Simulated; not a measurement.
# CH6In2O: a spread of methods and bases, part 2 of 2

Gaussian basis; the settings change from run to run. Earlier steps stand in the parts before.

## 7. revPBE/STO-3G

Set apart from the defaults: finite nuclei, D3(BJ) with three-body dispersion, the search for lower states set to off.

Input file in.yaml:

```yaml
crystal:
  periodic: [false, false, false]
  atoms:
    - {symbol: O, position_ang: [-1.104394, 0.946764, -0.445004]}
    - {symbol: In, position_ang: [-0.922367, 0.075648, 1.444351]}
    - {symbol: C, position_ang: [0.816401, -0.866880, 0.728877]}
    - {symbol: In, position_ang: [0.773703, -0.016662, -1.318985]}
    - {symbol: H, position_ang: [-1.754014, 1.549465, -0.808227]}
    - {symbol: H, position_ang: [-2.191932, 0.571575, 2.461991]}
    - {symbol: H, position_ang: [1.679221, -0.579599, 1.334121]}
    - {symbol: H, position_ang: [0.707081, -1.952505, 0.782528]}
    - {symbol: H, position_ang: [1.828105, 1.323852, -1.613001]}
    - {symbol: H, position_ang: [0.168196, -1.051658, -2.566670]}
basis:
  gaussian: {orbitals: STO-3G, nuclear_model: gaussian}
hamiltonian: {xc: {name: revPBE}, dispersion: d3bjatm}
scf: {lower_state_search: off}
output: {forces: true}
```

On the command line:

```console
$ dft run in.yaml --threads 2 --pin off --events-out ev --progress --plain --max-ram 22528MiB --backend cpu
```

Standard output, cut to the lines that bear on the results:

```text
Functional definition: revPBE
  name "revPBE"
  cite "Zhang & Yang, Phys. Rev. Lett. 80, 890 (1998) doi:10.1103/PhysRevLett.80.890"
  cite "Perdew, Burke & Ernzerhof, Phys. Rev. Lett. 77, 3865 (1996) doi:10.1103/PhysRevLett.77.3865"
[...]
965 factors; integrals over basis functions are off by at most 6.9e-5 eV
[...]
mean field -312506.19950022 eV, -11484.3910073231 hartree, gradient 2.8e-6 eV, S^2 0.000000; 0 other end points of the search recorded, 0 dependent functions left out
[...]
reference -312506.19953368 eV, -11484.3910085529 hartree; 59, 59 occupied and 11, 11 virtual orbitals, 965 factors
Total energy: -312506.66904463 eV, -11484.4082627618 hartree
Atom 0 at    -1.104394     0.946764    -0.445004 Å, force     3.920886    -3.781694     2.578592 eV/Å
Atom 1 at    -0.922367     0.075648     1.444351 Å, force    -0.238116     0.509374    -0.857226 eV/Å
Atom 2 at     0.816401    -0.866880     0.728877 Å, force    -2.023083     1.829460    -1.005562 eV/Å
Atom 3 at     0.773703    -0.016662    -1.318985 Å, force    -0.322294     0.328234    -0.248258 eV/Å
Atom 4 at    -1.754014     1.549465    -0.808227 Å, force    -2.587792     2.383940    -1.396340 eV/Å
Atom 5 at    -2.191932     0.571575     2.461991 Å, force     1.361145    -0.471335    -1.242989 eV/Å
Atom 6 at     1.679221    -0.579599     1.334121 Å, force     0.476302     0.005120     0.268039 eV/Å
Atom 7 at     0.707081    -1.952505     0.782528 Å, force     0.094669    -0.536016     0.049756 eV/Å
Atom 8 at     1.828105     1.323852    -1.613001 Å, force    -1.265438    -1.457288     0.395300 eV/Å
Atom 9 at     0.168196    -1.051658    -2.566670 Å, force     0.583720     1.190205     1.458689 eV/Å
Dipole moment:    -0.648901     0.259498     0.491601 e Å
Checks for a lower state left out: stability, starts, cluster_reference, orbital_swaps, neighbouring_geometries, increment
```

It took 1.6 s on 2 threads of AMD EPYC 7R13, shared host.

Largest force 6.027 eV/Å, dipole 4.10 D.

## 8. r2SCAN50/def2-mTZVPP

Set apart from the defaults: unrestricted orbitals, coordinates scaled by 1.25, D3(BJ) dispersion.

Input file in.yaml:

```yaml
crystal:
  periodic: [false, false, false]
  atoms:
    - {symbol: O, position_ang: [-1.380493, 1.183455, -0.556255]}
    - {symbol: In, position_ang: [-1.152958, 0.094560, 1.805438]}
    - {symbol: C, position_ang: [1.020501, -1.083600, 0.911096]}
    - {symbol: In, position_ang: [0.967129, -0.020827, -1.648731]}
    - {symbol: H, position_ang: [-2.192518, 1.936831, -1.010284]}
    - {symbol: H, position_ang: [-2.739915, 0.714469, 3.077489]}
    - {symbol: H, position_ang: [2.099027, -0.724499, 1.667651]}
    - {symbol: H, position_ang: [0.883851, -2.440631, 0.978160]}
    - {symbol: H, position_ang: [2.285131, 1.654815, -2.016252]}
    - {symbol: H, position_ang: [0.210245, -1.314572, -3.208338]}
basis:
  gaussian: {orbitals: def2-mTZVPP}
magnetization: {spin_polarized: true, initial_magnetization: 0}
hamiltonian: {xc: {name: r2SCAN50}, dispersion: d3bj}
output: {forces: true}
```

The command is unchanged.

Standard output, cut to the lines that bear on the results:

```text
Warning: the engine holds no damping parameters fitted to this dispersion correction and functional, so the run takes those fitted to r2scan50 beside the three-body term, which d3bj leaves out (hamiltonian.dispersion, under Limitations)
Functional definition: r2SCAN50
  name "r2SCAN50"
  cite "Bursch, Neugebauer, Ehlert & Grimme, J. Chem. Phys. 156, 134105 (2022) doi:10.1063/5.0086040"
  cite "Furness, Kaplan, Ning, Perdew & Sun, J. Phys. Chem. Lett. 11, 8208 (2020) doi:10.1021/acs.jpclett.0c02405"
  cite "Furness, Kaplan, Ning, Perdew & Sun, J. Phys. Chem. Lett. 11, 9248 (2020) doi:10.1021/acs.jpclett.0c03077"
  parent r2scan
[...]
1552 factors; integrals over basis functions are off by at most 9.0e-4 eV
[...]
mean field -13519.56241338 eV, -496.8347548030 hartree, gradient 5.5e-6 eV, S^2 0.410869; 8 other end points of the search recorded, 0 dependent functions left out
[...]
reference -13519.56243991 eV, -496.8347557782 hartree; 31, 31 occupied and 114, 114 virtual orbitals, 1552 factors
Total energy: -13519.66595603 eV, -496.8385599254 hartree
Atom 0 at    -1.380493     1.183455    -0.556255 Å, force    -2.977484     2.546307    -1.088200 eV/Å
Atom 1 at    -1.152958     0.094560     1.805438 Å, force     0.038171     0.545684    -1.452101 eV/Å
Atom 2 at     1.020501    -1.083600     0.911096 Å, force     1.936406    -1.719133     0.853696 eV/Å
Atom 3 at     0.967129    -0.020827    -1.648731 Å, force    -0.567769     0.360669     0.102380 eV/Å
Atom 4 at    -2.192518     1.936831    -1.010284 Å, force     4.452172    -4.173164     2.605596 eV/Å
Atom 5 at    -2.739915     0.714469     3.077489 Å, force     1.287056    -0.486520    -1.072758 eV/Å
Atom 6 at     2.099027    -0.724499     1.667651 Å, force    -3.884751    -1.255175    -2.393546 eV/Å
Atom 7 at     0.883851    -2.440631     0.978160 Å, force     0.346537     4.719615     0.007850 eV/Å
Atom 8 at     2.285131     1.654815    -2.016252 Å, force    -1.530181    -2.008186     0.519986 eV/Å
Atom 9 at     0.210245    -1.314572    -3.208338 Å, force     0.899842     1.469904     1.917095 eV/Å
Dipole moment:    -0.021713    -0.203835     0.556272 e Å
```

Wall time 34 s (2 threads of AMD EPYC 7R13, shared host).

Largest force 6.635 eV/Å, dipole 2.85 D, ⟨S²⟩ 0.411. The spin excess of 0.41 shows a contaminated determinant.

## 9. revPBE0/ANO-RCC-VTZP

Set apart from the defaults: D4 dispersion.

Input file in.yaml:

```yaml
crystal:
  periodic: [false, false, false]
  atoms:
    - {symbol: O, position_ang: [-1.104394, 0.946764, -0.445004]}
    - {symbol: In, position_ang: [-0.922367, 0.075648, 1.444351]}
    - {symbol: C, position_ang: [0.816401, -0.866880, 0.728877]}
    - {symbol: In, position_ang: [0.773703, -0.016662, -1.318985]}
    - {symbol: H, position_ang: [-1.754014, 1.549465, -0.808227]}
    - {symbol: H, position_ang: [-2.191932, 0.571575, 2.461991]}
    - {symbol: H, position_ang: [1.679221, -0.579599, 1.334121]}
    - {symbol: H, position_ang: [0.707081, -1.952505, 0.782528]}
    - {symbol: H, position_ang: [1.828105, 1.323852, -1.613001]}
    - {symbol: H, position_ang: [0.168196, -1.051658, -2.566670]}
basis:
  gaussian: {orbitals: ANO-RCC-VTZP}
hamiltonian: {xc: {name: revPBE0}, dispersion: d4}
```

On the command line:

```console
$ dft run in.yaml --threads 2 --pin off --events-out ev --progress --plain --max-ram 22528MiB --backend cuda --devices 0, --max-vram 18GiB
```

Standard output, cut to the lines that bear on the results:

```text
Functional definition: revPBE0
  name "revPBE0"
  cite "Zhang & Yang, Phys. Rev. Lett. 80, 890 (1998) doi:10.1103/PhysRevLett.80.890"
  cite "Adamo & Barone, J. Chem. Phys. 110, 6158 (1999) doi:10.1063/1.478522"
  cite "Perdew, Burke & Ernzerhof, Phys. Rev. Lett. 77, 3865 (1996) doi:10.1103/PhysRevLett.77.3865"
[...]
2323 factors; their error is unknown
[...]
mean field -323231.38775146 eV, -11878.5344057624 hartree, gradient 5.9e-5 eV, S^2 0.000000; 0 other end points of the search recorded, 0 dependent functions left out
reference -323231.38784976 eV, -11878.5344093749 hartree; 59, 59 occupied and 221, 221 virtual orbitals, 2323 factors
Total energy: -323231.92564467 eV, -11878.5541729733 hartree
Relativity: scalar
```

Run time: 5.5 s. Hardware: 1 × H100 (card shared with other runs) with 2 threads of AMD EPYC 7R13, shared host; peak host memory 1.1 GiB.

## 10. LC-wPBE/def2-mTZVPP

This run has high accuracy.

in.yaml: that of step 9 with these lines changed.

```diff
@@ -14,3 +14,4 @@
 basis:
-  gaussian: {orbitals: ANO-RCC-VTZP}
-hamiltonian: {xc: {name: revPBE0}, dispersion: d4}
+  gaussian: {orbitals: def2-mTZVPP}
+hamiltonian: {xc: {name: LC-wPBE}}
+accuracy: high
```

On the command line:

```console
$ dft run in.yaml --threads 2 --pin off --events-out ev --progress --plain --max-ram 22528MiB --backend cpu
```

Standard output, cut to the lines that bear on the results:

```text
Functional definition: LC-wPBE
  name "LC-wPBE"
  cite "Vydrov & Scuseria, J. Chem. Phys. 125, 234109 (2006) doi:10.1063/1.2409292"
  cite "Heyd & Scuseria, J. Chem. Phys. 120, 7274 (2004) doi:10.1063/1.1668634"
  cite "Ernzerhof & Perdew, J. Chem. Phys. 109, 3313 (1998) doi:10.1063/1.476928"
  cite "Perdew, Burke & Ernzerhof, Phys. Rev. Lett. 77, 3865 (1996) doi:10.1103/PhysRevLett.77.3865"
  parent pbe
[...]
3251 factors; integrals over basis functions are off by at most 2.1e-8 eV
844 factors; integrals over basis functions are off by at most 2.4e-9 eV
[...]
mean field -13530.38723296 eV, -497.2325595853 hartree, gradient 7.8e-8 eV, S^2 0.000000; 0 other end points of the search recorded, 0 dependent functions left out
reference -13530.38723296 eV, -497.2325595853 hartree; 31, 31 occupied and 114, 114 virtual orbitals, 3251 factors
Total energy: -13530.38723296 eV, -497.2325595853 hartree
```

Wall time 9.5 s (2 threads of AMD EPYC 7R13, shared host).

## 11. The runs in one table

| level | charge | multiplicity | geometry | functions | energy (eV) | time |
| --- | --- | --- | --- | --- | --- | --- |
| B3LYP5/ANO-RCC-VTZP | 0 | 1 | relaxed | 280 | -307478.957 | 3.9 s |
| PBE-QIDH/def2-mTZVP | 0 | 1 | relaxed | 133 | -13510.861 | 10 s |
| r2SCANh/def2-TZVP | 0 | 1 | relaxed | 198 | -13533.879 | 7 s |
| PBE/def2-TZVP | 0 | 1 | relaxed | 198 | -13527.148 | 16 s |
| PBE-QIDH/def2-TZVPD | 0 | 1 | relaxed | 243 | -13515.624 | 34 s |
| revPBE/STO-3G | 0 | 1 | relaxed | 70 | -312506.669 | 1.6 s |
| r2SCAN50/def2-mTZVPP | 0 | 1 | scaled | 145 | -13519.666 | 34 s |
| revPBE0/ANO-RCC-VTZP | 0 | 1 | relaxed | 280 | -323231.926 | 5.5 s |
| LC-wPBE/def2-mTZVPP | 0 | 1 | relaxed | 145 | -13530.387 | 9.5 s |

## 12. Results

This closing draws on all 2 parts.

```
                                         quantity                       value
                                             runs                           9
                                         quickest        revPBE/STO-3G, 1.6 s
                                          slowest  r2SCAN50/def2-mTZVPP, 34 s
spread of total energies, same state and geometry                 309721.1 eV
                  dipole, same state and geometry              3.67 to 4.10 D
```

What this shows: Run time spans a factor of 21, from revPBE/STO-3G to r2SCAN50/def2-mTZVPP. The jobs differ in tasks and options as well as level. The totals spread over 309721 eV; they can't be compared across methods or bases. At the PBE0-D4/def2-TZVP geometry and in the same state, runs without warnings or point charges leave forces up to 6.03 eV/Å (revPBE/STO-3G), against 6.6 eV/Å where the atoms were moved. At that geometry and state the dipole changes by 12 % between the lowest and highest value.
